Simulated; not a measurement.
# BW: what a guessed cell relaxes into, part 2 of 3

Aim: relax a trial structure of BW and see where it ends, then test the end with a random kick.

DFT PBE, scalar-relativistic, plane waves, PAW. Earlier steps stand in the parts before.

## 4. Kick test: the unmoved cell on a coarse mesh

Input file input.yaml:

```yaml
crystal:
  lattice:
    - [0.0, 0.0, 3.1036976729]
    - [-1.5896861956, -4.2526637016, 0.0]
    - [6.3587447824, 0.0, 0.0]
  atoms:
    - { symbol: B, position: [0.75, 0.1218676478, 0.0304669119] }
    - { symbol: B, position: [0.75, 0.1218676478, 0.5304669119] }
    - { symbol: B, position: [0.25, 0.8781323522, 0.4695330881] }
    - { symbol: B, position: [0.25, 0.8781323522, 0.9695330881] }
    - { symbol: W, position: [0.75, 0.7107123497, 0.1776780874] }
    - { symbol: W, position: [0.75, 0.7107123497, 0.6776780874] }
    - { symbol: W, position: [0.25, 0.2892876503, 0.3223219126] }
    - { symbol: W, position: [0.25, 0.2892876503, 0.8223219126] }
basis:
  ecutwfc: 420
kpoints:
  mp_grid: { grid: [8, 6, 4] }
hamiltonian:
  xc: pbe
scf:
  occupations: { method: gaussian, width: 0.2 }
  lower_state_search: "off"
output:
  forces: true
  stress: true
  eigenvalues: true
```

Launch:

```sh
> dft run input.yaml --threads 1 --pin off --max-ram 2560MiB --backend cpu --events-out ev --progress --plain --runs-dir out
```

The log of the run, shortened:

```text
Warning: RAYON_NUM_THREADS=1 ignored (pool sized by the plan → 1); use --threads N
[...]
Pseudopotentials: kind: paw
Pseudopotential: B, paw, valence charge 3, recommended cutoff 420 eV (normal), B.paw
Pseudopotential: W, paw, valence charge 14, recommended cutoff 420 eV (normal), W.paw
Functional definition: PBE
[...]
Crystal: 8 atoms, lattice volume = 83.929 Å³
[...]
  atom   5  W      0.03873310     0.01604837     0.00000000
  atom   6  W      0.03873310     0.01604837     0.00000000
  atom   7  W     -0.03873310    -0.01604837     0.00000000
  atom   8  W     -0.03873310    -0.01604837     0.00000000
[...]
--- Stress (GPa, compression-positive) ---
        0.243296      -0.001454       0.000000
       -0.001454       0.028434       0.000000
        0.000000       0.000000      -0.280100
  P = ⅓ Tr σ = -0.0028 GPa (-0.028 kbar)
--- Band table (eV; the first three rows and the last of 70) ---
[...]
```

Wall time 12 s (1 thread of Intel Xeon Platinum 8259CL at 2.50GHz (Skylake/Cascade Lake), shared host); peak memory 0.51 GiB.

The cell holds 8 atoms, 2 times the relaxed one.

(Continued in part 3 of 3.)
